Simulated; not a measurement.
# H₂ on a Al(111) slab cut from the Fm-3m phase: a line through an energy map, part 2 of 4

How does the energy of H₂ on a Al(111) slab cut from the Fm-3m phase (12 atoms of substrate and one adsorbate in a 2 × 2 cell) vary with height of the H2 axis above the plane of Al9, at distance H13-H14 = 0.919 Å?

DFT PBE, scalar-relativistic, plane waves, PAW.

### 5 Grid point (0.919 Å, 1.09 Å)

Input file input.yaml:

```yaml
crystal:
  lattice:
    - [5.7143028096, 0.0, 0.0]
    - [-2.8571514048, 4.948731398, 0.0]
    - [0.0, 0.0, 22.6016424636]
  atoms:
    - { symbol: Al, position: [0.3333333333, 0.1666666667, 0.1769782885] }
    - { symbol: Al, position: [0.3333333333, 0.6666666667, 0.1769782885] }
    - { symbol: Al, position: [0.8333333333, 0.1666666667, 0.1769782885] }
    - { symbol: Al, position: [0.8333333333, 0.6666666667, 0.1769782885] }
    - { symbol: Al, position: [0.1666666667, 0.3333333333, 0.2787817904] }
    - { symbol: Al, position: [0.1666666667, 0.8333333333, 0.2787817904] }
    - { symbol: Al, position: [0.6666666667, 0.3333333333, 0.2787817904] }
    - { symbol: Al, position: [0.6666666667, 0.8333333333, 0.2787817904] }
    - { symbol: Al, position: [0.0, 0.0, 0.3805759903] }
    - { symbol: Al, position: [0.0, 0.5, 0.3805759903] }
    - { symbol: Al, position: [0.5, 0.0, 0.3805759903] }
    - { symbol: Al, position: [0.5, 0.5, 0.3805759903] }
    - { symbol: H, position: [0.2035739604, 0.4071479207, 0.4288025739] }
    - { symbol: H, position: [0.2964260396, 0.5928520793, 0.4288025739] }
basis:
  ecutwfc: 420
kpoints:
  mp_grid: { grid: [6, 6, 1] }
hamiltonian:
  xc: pbe
scf:
  occupations: { method: gaussian, width: 0.1 }
output:
  forces: true
  eigenvalues: true
efield:
  axis: 3
  dipole_correction: true
  ramp_width: 0.04
```

Launch:

```bash
> dft run input.yaml --threads 4 --pin off --max-ram 12288MiB --backend cpu --events-out ev --progress --plain --runs-dir out
```

The program printed:

```text
Warning: RAYON_NUM_THREADS=4 ignored (pool sized by the plan → 4); use --threads N
Engine: dft, aarch64-unknown-linux-gnu
Pseudopotentials: kind: paw
Pseudopotential: Al, paw, valence charge 3, recommended cutoff 420 eV (normal), Al.paw
Pseudopotential: H, paw, valence charge 1, recommended cutoff 420 eV (normal), H.paw
Functional definition: PBE
  parameter kappa = 0.804
  parameter beta = 0.06672455060314922
  exchange = pbe_x(kappa = kappa, mu = beta*pi^2/3)
  correlation = pbe_c(beta = beta)
Crystal: 14 atoms, lattice volume = 639.142 Å³
Basis set: ecut = 420 eV, 12591 PW (Γ), exchange–correlation on 80×80×320 points (8 copies of the dense FFT grid, shifted against one another)
Bands: 33, of which v1, the nominal top of the filled ones, is band 19 counted from 1 (18 counted from 0)
Symmetry: 2 space group operations
Space group: Cm (ITA 8), of the structure as read, at distance tolerance 8.6e-5 Å
k-points: 13 of 36 (time reversal used)
Non-local potential: Al, projectors of the file, l = 0: 2, l = 1: 2, l = 2: 1
Non-local potential: H, projectors of the file, l = 0: 2, l = 1: 1
PAW form: soft (Blöchl's): semilocal exchange-correlation on the pseudo side does not see the compensation charge
PAW one-centre angular grid: Al, 110 points (default); XC on 64 Gauss nodes
PAW one-centre angular grid: H, 110 points (default); XC on 64 Gauss nodes
Initial density: superposition of atomic densities (neutral atoms: chi_scale 0, normalization atom), corrected by the library's trained network
Initial wavefunctions: pseudopotential atomic-orbital guess
Functional: x = pbe(κ = 0.804, μ = 0.2195149727645171), c = pbe(β = 0.06672455060314922)
SCF iter   1: F=—  HF=-6477.404484 eV  |F-HF|=—  |Δ(HF+E_count)|=         —  Δρ=2.16e-3  dr2=2.54e-1  ethr=1.77e-3  p=0.025 e·Å  D=7.11e-3 V/Å  ΔV_dip=-0.16 eV  dr2_dipole=2.21e-2  V_vac-E_F(+/−)=3.82/3.98 eV  ⟨swp⟩=13.5  Hψ=3399  notcnv=0  defer=3
efield: sawtooth ramp at fractional position 0.7829 (placed from the atoms, in the widest stretch of the axis that holds none; the zero of the levels goes with the place), width 0.0400; the density the first Hamiltonian is built on has a dipole p = 0.025 e·Å; the dipole correction subtracts the counter field D = 7.11e-3 V/Å, which shifts the + side's vacuum level by -0.16 eV against the − side's; the planar-averaged density in the ramp window peaks in size at 7.8e-6 e/Å³
preconditioner: auto → LDOS  [metal: Δε(μ)=0.073 eV  Ē_g=6.676 eV  σ=0.100 eV  W_gap=0.37  n_scr=66 (ndim 8)  ℏωp=9.1 eV  f_vac=0.565  D(μ)=5.23/eV (n_scr^D=8)  β→1.0]
SCF iter   2: F=—  HF=-6477.379389 eV  |F-HF|=—  |Δ(HF+E_count)|=   2.51e-2  Δρ=7.88e-4  dr2=9.95e-3  ethr=6.69e-4  p=0.042 e·Å  D=1.19e-2 V/Å  ΔV_dip=-0.27 eV  dr2_dipole=2.61e-4  V_vac-E_F(+/−)=3.62/3.89 eV  ⟨swp⟩=2.2  Hψ=585  notcnv=0  defer=63
SCF iter   3: F=—  HF=-6477.379892 eV  |F-HF|=—  |Δ(HF+E_count)|=   5.03e-4  Δρ=2.05e-4  dr2=1.31e-3  ethr=2.62e-5  p=0.041 e·Å  D=1.15e-2 V/Å  ΔV_dip=-0.26 eV  dr2_dipole=1.08e-4  V_vac-E_F(+/−)=3.64/3.90 eV  ⟨swp⟩=2.3  Hψ=642  notcnv=0  defer=63
SCF iter   4: F=—  HF=-6477.379870 eV  |F-HF|=—  |Δ(HF+E_count)|=   2.18e-5  Δρ=4.01e-5  dr2=3.77e-5  ethr=3.44e-6  p=0.040 e·Å  D=1.14e-2 V/Å  ΔV_dip=-0.26 eV  dr2_dipole=9.45e-6  V_vac-E_F(+/−)=3.63/3.89 eV  ⟨swp⟩=2.8  Hψ=653  notcnv=0  defer=63
SCF iter   5: F=—  HF=-6477.379843 eV  |F-HF|=—  |Δ(HF+E_count)|=   2.73e-5  Δρ=1.41e-5  dr2=2.65e-6  ethr=9.92e-8  p=0.040 e·Å  D=1.12e-2 V/Å  ΔV_dip=-0.25 eV  dr2_dipole=3.19e-8  V_vac-E_F(+/−)=3.63/3.88 eV  ⟨swp⟩=2.5  Hψ=682  notcnv=0  defer=58
SCF iter   6: F=—  HF=-6477.379845 eV  |F-HF|=—  |Δ(HF+E_count)|=   1.89e-6  Δρ=3.66e-6  dr2=2.33e-7  ethr=6.97e-9  p=0.040 e·Å  D=1.12e-2 V/Å  ΔV_dip=-0.25 eV  dr2_dipole=1.42e-9  V_vac-E_F(+/−)=3.63/3.88 eV  ⟨swp⟩=2.3  Hψ=593  notcnv=0  defer=58
SCF iter   7: F=-6477.379845 eV  HF=-6477.379845 eV  |F-HF|=2.23e-8  |Δ(HF+E_count)|=   2.50e-7  Δρ=1.06e-6  dr2=2.37e-8  ethr=2.63e-10  p=0.039 e·Å  D=1.12e-2 V/Å  ΔV_dip=-0.25 eV  dr2_dipole=4.71e-9  V_vac-E_F(+/−)=3.63/3.88 eV  ⟨swp⟩=23.9  Hψ=3087  notcnv=0
SCF 1 converged in 7 iterations: F = -6477.379845 eV  dr2 = 2.37e-8
SCF converged after 7 iterations
Free energy (F): -6477.379845 eV
Harris-Foulkes:  -6477.379845 eV  (|F-HF|=2.23e-8)
Internal energy: -6477.353477 eV  (E = F + TS)
E sigma→0 (E₀):  -6477.366661 eV
Entropy (-TS):   -0.026368 eV (-1.883 meV/atom)
Fermi energy:    0.006267 eV
Dipole field:    D = 0.011122 V/Å  (p = 0.039284 e·Å, saw-weighted, corrected)
Work function:   Φ+ = 3.6288 eV   Φ− = 3.8802 eV
Levels:          The Fermi level and band energies are counted from a zero that moves with the ramp; work functions are not
--- Per-component energies (eV) ---
  E_band       = -169.698278
  E_kinetic    = 292.140548
  E_local      = -8060.892062  (includes V_loc(G=0)·N_el)
  E_nonlocal   = 129.001844
  E_hartree    = 3938.879139
  E_xc         = -488.913429
  E_vxc        = -362.727970  (∫ρ·V_xc dr)
  E_paw        = -5608.922353  (= ΣΔE_a)
  E_vpaw       = -45.129270  (= ΣTr[D̂ρ^β])
  E_aug_tail   = -0.002418  (compensation charges beyond the density's cutoff)
  E_efield     = 0.000218  (sawtooth field / dipole correction)
  E_vefield    = 0.155333  (∫n·V_field dr)
  E_ewald      = 3321.355035
  E_smearing   = -0.026368  (= −TS)
  E_closure    = 0.000000  (closes the sum)
  Σ components = -6477.379845   (vs F -6477.379845, Δ=0.00e0)
--- Forces (eV/Å), atoms counted from 1 ---
  atom   1  Al     0.07679678    -0.10550677    -0.10021206
  atom   2  Al     0.00000000     0.07002034     0.01898693
  atom   3  Al    -0.07679678    -0.10550677    -0.10021206
  atom   4  Al     0.00000000     0.12221036    -0.13216080
  atom   5  Al     0.00000000     0.13321877     0.29499441
  atom   6  Al    -0.09273528     0.02197748    -0.02365324
  atom   7  Al     0.00000000     0.02101570    -0.05522991
  atom   8  Al     0.09273528     0.02197748    -0.02365324
  atom   9  Al     0.00000000    -0.08822087     0.02768826
  atom  10  Al    -1.12635145    -0.06091850    -0.66997985
  atom  11  Al     0.00000000     0.18305787    -0.02637295
  atom  12  Al     1.12635145    -0.06091850    -0.66997985
  atom  13  H      0.00000000    -1.03365942     0.86745175
  atom  14  H      0.00000000     0.88124938     0.59235486
  max |Σ_I F_I| component: 2.23e-5 eV/Å
--- Band table (eV; the first three rows and the last of 13) ---
  k-point 0: bands = ["-11.4842", "-10.2696", "-8.3038", "-5.7408", "-4.9512", "-4.8259", "-4.7859", "-4.7739", "-4.7614", "-4.5790", "-3.6984", "-3.4219", "-3.3520", "-3.1085", "-2.9474", "-2.8356", "-2.0182", "-1.1375", "-0.7880", "-0.4788", "-0.3180", "-0.2727", "0.0455", "1.2180", "1.7603", "2.1793", "2.4594", "2.4892", "2.5262", "2.6233", "3.5195", "4.3219", "4.3880"]
  k-point 1: bands = ["-11.4025", "-10.1446", "-8.2200", "-6.5569", "-5.7873", "-5.6004", "-5.3927", "-4.8126", "-4.0103", "-3.8723", "-3.6931", "-3.5891", "-3.0169", "-2.6773", "-2.2807", "-2.0859", "-1.6037", "-1.3138", "-1.2249", "-0.5174", "0.2019", "0.4982", "0.5218", "1.2363", "1.4187", "1.6032", "2.6659", "2.8956", "3.3430", "3.5821", "3.7246", "3.7794", "3.8495"]
  k-point 2: bands = ["-11.2240", "-9.7599", "-8.1410", "-7.7358", "-6.3045", "-6.0837", "-6.0141", "-5.1668", "-4.4757", "-4.1531", "-3.5386", "-2.4615", "-2.3938", "-2.1143", "-1.7548", "-1.2206", "-0.9733", "-0.6183", "-0.4107", "0.0987", "0.7888", "0.9010", "1.0561", "1.4182", "1.4934", "1.8860", "2.1456", "2.3630", "3.0004", "3.1860", "3.2294", "3.4380", "4.0927"]
  k-point 12: bands = ["-11.1437", "-9.3430", "-8.4473", "-7.6296", "-7.3984", "-6.5942", "-5.7668", "-4.8324", "-4.5928", "-3.8808", "-3.3066", "-2.8352", "-2.7057", "-1.7529", "-1.4069", "-1.0389", "-0.6971", "-0.4122", "0.1301", "0.5664", "0.8560", "0.9697", "1.4538", "1.5756", "1.7451", "2.0456", "2.3889", "2.5601", "3.0184", "3.3690", "3.4676", "3.6842", "4.0010"]
```

Wall time 4.8 s (4 threads of Arm Neoverse V2, shared host); peak memory 0.92 GiB.

Read from this run: work function 3.63 eV (top face), 3.88 eV (bottom face); dipole along +c 0.039 e·Å per cell.

### 6 The run at (0.919 Å, 1.41 Å)

Changes to input.yaml since step 5:

```diff
@@ -18,4 +18,4 @@
     - { symbol: Al, position: [0.5, 0.5, 0.3805759903] }
-    - { symbol: H, position: [0.2035739604, 0.4071479207, 0.4288025739] }
-    - { symbol: H, position: [0.2964260396, 0.5928520793, 0.4288025739] }
+    - { symbol: H, position: [0.2035739604, 0.4071479207, 0.442960837] }
+    - { symbol: H, position: [0.2964260396, 0.5928520793, 0.442960837] }
 basis:
```

Launch:

```bash
> dft run input.yaml --threads 4 --pin off --max-ram 12288MiB --backend cpu --events-out ev --progress --plain --runs-dir out
```

The program printed (excerpt; [...] marks lines left out):

```text
[...]
SCF converged after 7 iterations
Free energy (F): -6477.732645 eV
[...]
E sigma→0 (E₀):  -6477.719950 eV
Entropy (-TS):   -0.025390 eV (-1.814 meV/atom)
Fermi energy:    -0.099334 eV
Dipole field:    D = 0.009324 V/Å  (p = 0.032935 e·Å, saw-weighted, corrected)
Work function:   Φ+ = 3.7740 eV   Φ− = 3.9848 eV
[...]
  atom   2  Al     0.00000000     0.08566965    -0.04034940
  atom   3  Al    -0.10914980    -0.13138470    -0.12204158
  atom   4  Al     0.00000000     0.13757015    -0.13709063
  atom   5  Al     0.00000000     0.09484562     0.21423397
  atom   6  Al    -0.09234934     0.04063086    -0.04640296
  atom   7  Al     0.00000000     0.04390063    -0.02866696
  atom   8  Al     0.09234934     0.04063086    -0.04640296
[...]
--- Band table (eV; the first three rows and the last of 13) ---
[...]
```

Run time: 5.1 s. Hardware: 4 threads of Arm Neoverse V2, shared host; peak memory 0.89 GiB.

This gives work function 3.77 eV (top face), 3.98 eV (bottom face); dipole along +c 0.033 e·Å per cell.

### 7 The run at (0.919 Å, 1.73 Å)

Changes to input.yaml since step 6:

```diff
@@ -18,4 +18,4 @@
     - { symbol: Al, position: [0.5, 0.5, 0.3805759903] }
-    - { symbol: H, position: [0.2035739604, 0.4071479207, 0.442960837] }
-    - { symbol: H, position: [0.2964260396, 0.5928520793, 0.442960837] }
+    - { symbol: H, position: [0.2035739604, 0.4071479207, 0.4571191001] }
+    - { symbol: H, position: [0.2964260396, 0.5928520793, 0.4571191001] }
 basis:
@@ -31,2 +31,6 @@
   eigenvalues: true
+  write_density: true
+  write_potential: true
+  elf: true
+  volumetric_format: npy
 efield:
```

Launch:

```bash
> dft run input.yaml --threads 4 --pin off --max-ram 12288MiB --backend cpu --events-out ev --progress --plain --runs-dir out
```

The program printed:

```text
[... 33 lines left out ...]
SCF 1 converged in 7 iterations: F = -6478.006125 eV  dr2 = 2.01e-8
WARN: The output density's exchange-correlation potential varies sharply where the density is thin. Do not read a vacuum level from v_tot or v_xc, or from such a field of the output density. On a cell that repeats whose density bears no net charge and no dipole along the vacuum's axis use v_es (v_loc + v_h of the components); under efield.dipole_correction with no amplitude use v_es + v_field, which holds any external_charges[].barrier, or the levels of the report's work_function block, which leave it out; under a non-zero efield.amplitude the vacuum is tilted and has no level; on a cell that repeats and bears such a dipole with no correction it is tilted too, and efield.dipole_correction with no amplitude gives each side of its ramp a level where efield: is served; in a cell that repeats whose density bears a net charge (total_charge, or a fill off its count) it is curved and has none; of a slab under crystal.periodic whose density bears no net charge use v_es, which has a level on each side, short of where the two are joined; of another it falls or rises all the way out and has none; of a slab beside external_charges read slab_vacuum_level instead, which it has where they leave it neutral. The grid or the basis barely resolves most such structure, and the values can differ between equally converged runs; as a rule a tighter scf.convergence.dr2_threshold does not remove it. Where the density itself ripples (under the LDA too) a higher basis.ecutwfc lessens it. The files hold the spikes' plane waves up to the density's cutoff. Files: v_tot_of_output_density and the like, and their columns of v_z.tsv (output.write_potential); v_xc_of_output_density and the like, and their columns of v_comp_z.tsv (output.write_potential_components). Measured: with its Gaussian average of σ = 0.25 Å subtracted twice, the exchange-correlation potential is over 0.1 eV at 2 of the grid points where the equally averaged density (valence and model cores) is under 1e-3 e/Å³, and 0.123 eV at the most among them, at an averaged density of 2.7e-8 e/Å³. The input density's (outcome.potential() and, of a run that writes arrays, v_tot and v_xc) is over 0.1 eV, so measured, at 20 points of its own thin density, 0.111 eV at the most. See output.write_potential in the manual, Limitations
SCF converged after 7 iterations
Free energy (F): -6478.006125 eV
Harris-Foulkes:  -6478.006125 eV  (|F-HF|=4.20e-8)
Internal energy: -6477.978378 eV  (E = F + TS)
E sigma→0 (E₀):  -6477.992251 eV
Entropy (-TS):   -0.027747 eV (-1.982 meV/atom)
Fermi energy:    -0.158927 eV
Dipole field:    D = 0.006662 V/Å  (p = 0.023529 e·Å, saw-weighted, corrected)
Work function:   Φ+ = 3.8757 eV   Φ− = 4.0262 eV
Levels:          The Fermi level and band energies are counted from a zero that moves with the ramp; work functions are not
--- Per-component energies (eV) ---
  E_band       = -167.189443
  E_kinetic    = 287.292229
  E_local      = -7870.166966  (includes V_loc(G=0)·N_el)
  E_nonlocal   = 128.940430
  E_hartree    = 3845.889097
  E_xc         = -487.078446
  E_vxc        = -360.262296  (∫ρ·V_xc dr)
  E_paw        = -5608.712670  (= ΣΔE_a)
  E_vpaw       = -44.932362  (= ΣTr[D̂ρ^β])
  E_aug_tail   = -0.002295  (compensation charges beyond the density's cutoff)
  E_efield     = 0.000078  (sawtooth field / dipole correction)
  E_vefield    = 0.165411  (∫n·V_field dr)
  E_ewald      = 3225.860165
  E_smearing   = -0.027747  (= −TS)
  E_closure    = 0.000000  (closes the sum)
  Σ components = -6478.006125   (vs F -6478.006125, Δ=0.00e0)
--- Forces (eV/Å), atoms counted from 1 ---
  atom   1  Al     0.08856444    -0.06443263    -0.09155653
  atom   2  Al     0.00000000     0.01829667    -0.08192218
  atom   3  Al    -0.08856444    -0.06443263    -0.09155653
  atom   4  Al     0.00000000     0.09090295    -0.10568268
  atom   5  Al     0.00000000     0.06173605     0.04016828
  atom   6  Al    -0.06357993     0.01358082    -0.03727783
  atom   7  Al     0.00000000     0.07953726     0.00558426
  atom   8  Al     0.06357993     0.01358082    -0.03727783
  atom   9  Al     0.00000000     0.04522863     0.07785859
  atom  10  Al    -0.25760717    -0.01079428    -0.26032510
  atom  11  Al     0.00000000    -0.03243294     0.02555542
  atom  12  Al     0.25760717    -0.01079428    -0.26032510
  atom  13  H      0.00000000     1.77236736     0.47981687
  atom  14  H      0.00000000    -1.91235224     0.33696055
  max |Σ_I F_I| component: 2.02e-5 eV/Å
--- Band table (eV; the first three rows and the last of 13) ---
  k-point 0: bands = ["-10.7720", "-9.3945", "-7.9345", "-5.7919", "-4.8615", "-4.8505", "-4.8365", "-4.8116", "-4.8108", "-4.7380", "-3.4956", "-3.4395", "-3.4125", "-3.0280", "-2.9295", "-2.8834", "-2.4817", "-0.8133", "-0.6847", "-0.5277", "-0.3410", "-0.3240", "-0.2210", "0.9113", "1.7765", "2.2058", "2.4148", "2.4473", "2.4549", "2.4802", "3.4877", "3.6052", "4.3848"]
  k-point 1: bands = ["-10.6075", "-9.2639", "-7.8948", "-6.5848", "-5.7805", "-5.6307", "-5.5065", "-4.8724", "-4.0118", "-3.9169", "-3.7272", "-3.7075", "-2.9340", "-2.6818", "-2.1893", "-2.0888", "-1.8781", "-1.2528", "-1.1593", "-0.9006", "0.3291", "0.5324", "0.5609", "1.1182", "1.4408", "1.5922", "2.0126", "3.0085", "3.2377", "3.3378", "3.6559", "3.7538", "3.7986"]
  k-point 2: bands = ["-10.1190", "-8.9453", "-8.1195", "-7.6470", "-6.3163", "-6.1140", "-6.0738", "-5.2771", "-4.4764", "-4.3192", "-3.6124", "-2.4703", "-2.4245", "-2.2122", "-1.7322", "-1.4661", "-0.8034", "-0.5930", "-0.5608", "-0.1810", "0.8657", "0.9170", "1.1982", "1.3720", "1.4774", "1.8247", "2.0119", "2.1530", "2.8045", "3.1957", "3.2092", "3.6012", "3.8905"]
  k-point 12: bands = ["-9.6491", "-8.8559", "-8.4193", "-7.6450", "-7.4076", "-6.6581", "-5.8210", "-4.8921", "-4.6567", "-3.9870", "-3.2057", "-2.9974", "-2.7864", "-1.8657", "-1.2653", "-1.0615", "-0.8896", "-0.3669", "-0.0290", "0.2188", "0.8692", "0.9585", "1.5675", "1.6388", "1.6893", "1.9172", "2.3960", "2.4378", "2.9063", "3.3036", "3.4690", "3.6874", "3.8980"]
```

Wall time 6.7 s (4 threads of Arm Neoverse V2, shared host); peak memory 0.95 GiB.

From the log: work function 3.88 eV (top face), 4.03 eV (bottom face); dipole along +c 0.024 e·Å per cell.

Plane-averaged electrostatic potential energy of an electron across the slab, counted from the Fermi level:

z (Å), V (eV) and a bar:
```
     0.00       4.02 ##############################
     0.28       4.02 ##############################
     0.57       4.02 ##############################
     0.85       4.01 ##############################
     1.41       3.95 ##############################
     1.70       3.87 ##############################
     1.98       3.71 #############################
     2.26       3.36 ############################
     2.54       2.68 ##########################
     2.83       1.33 #######################
     3.39      -5.00 ######
     3.67      -6.90 #
     3.96      -7.27 
     4.24      -7.13 #
     4.52      -5.96 ####
     4.80      -2.85 ############
     5.37      -1.48 ###############
     5.65      -4.66 #######
     5.93      -6.83 #
     6.22      -7.34 
     6.50      -7.22 
     6.78      -6.22 ###
     7.35      -0.81 #################
     7.63      -1.21 ################
     7.91      -4.21 ########
     8.19      -6.63 ##
     8.48      -7.23 
     8.76      -7.23 
     9.32      -3.75 #########
     9.61      -0.33 ##################
     9.89       1.30 #######################
    10.17       1.23 #######################
    10.45       1.58 ########################
    10.74       2.93 ###########################
    11.30       3.70 #############################
    11.58       3.80 #############################
    11.87       3.84 ##############################
    12.15       3.86 ##############################
    12.43       3.87 ##############################
    12.71       3.87 ##############################
    13.28       3.87 ##############################
    13.56       3.87 ##############################
    13.84       3.87 ##############################
    14.13       3.87 ##############################
    14.41       3.87 ##############################
    14.69       3.88 ##############################
    15.26       3.88 ##############################
    15.54       3.88 ##############################
    15.82       3.88 ##############################
    16.10       3.88 ##############################
```

Axes a, b and c in the maps are those of this run's conventional cell (a, b, c = 9.897, 5.714, 22.602 Å).

Density in a lattice plane of the grid's cell (edges 9.90 and 22.60 Å, at 0.000 of the third edge), which holds Al and H.

Ten even steps from ' ' (0.00 e/Å³) to '@' (1.27 e/Å³):
```
                    
                    
....................
....................
....................
................  ..
....................
  ........  ........
              @@@@  
                    
                    
                    
                    
                    
                    
                    
                    
                    
                    
                    
```
Columns run along the first of these edges and rows up along the second, over one cell in 10 and 20 even steps from the bottom left corner. Atoms in the plane (fractional): Al at (0.67, 0.82), Al at (0.17, 0.82), Al at (0.83, 0.72), Al at (0.33, 0.72), Al at (0.00, 0.62), Al at (0.50, 0.62), H at (0.80, 0.54), H at (0.70, 0.54).

ELF in the same plane.

Ten even steps from ' ' (0.00) to '@' (0.99):
```
                    
::====..::::--==....
**##--++******--++**
----..++==--==..++++
--++**--++--++**--==
**====..==++++--..++
--==--++++--====**++
..##****##..##--::##
++--::::::++::@@@@::
              @@@@..
                    
                    
                    
                    
                    
                    
                    
                    
                    
                    
```
Columns run along the first of these edges and rows up along the second, over one cell in 10 and 20 even steps from the bottom left corner. Atoms in the plane (fractional): Al at (0.67, 0.82), Al at (0.17, 0.82), Al at (0.83, 0.72), Al at (0.33, 0.72), Al at (0.00, 0.62), Al at (0.50, 0.62), H at (0.80, 0.54), H at (0.70, 0.54).

Both are smooth fields of the valence electrons: close to the nuclei they are not physical.

Maxima of ELF outside the ion cores: 1.00 at H; 0.79 beside Al, off the lines to its neighbours, 1.1 Å from Al; 0.77 on the Al–Al line, 1.1 Å from Al.

[end of part 2 of 4]
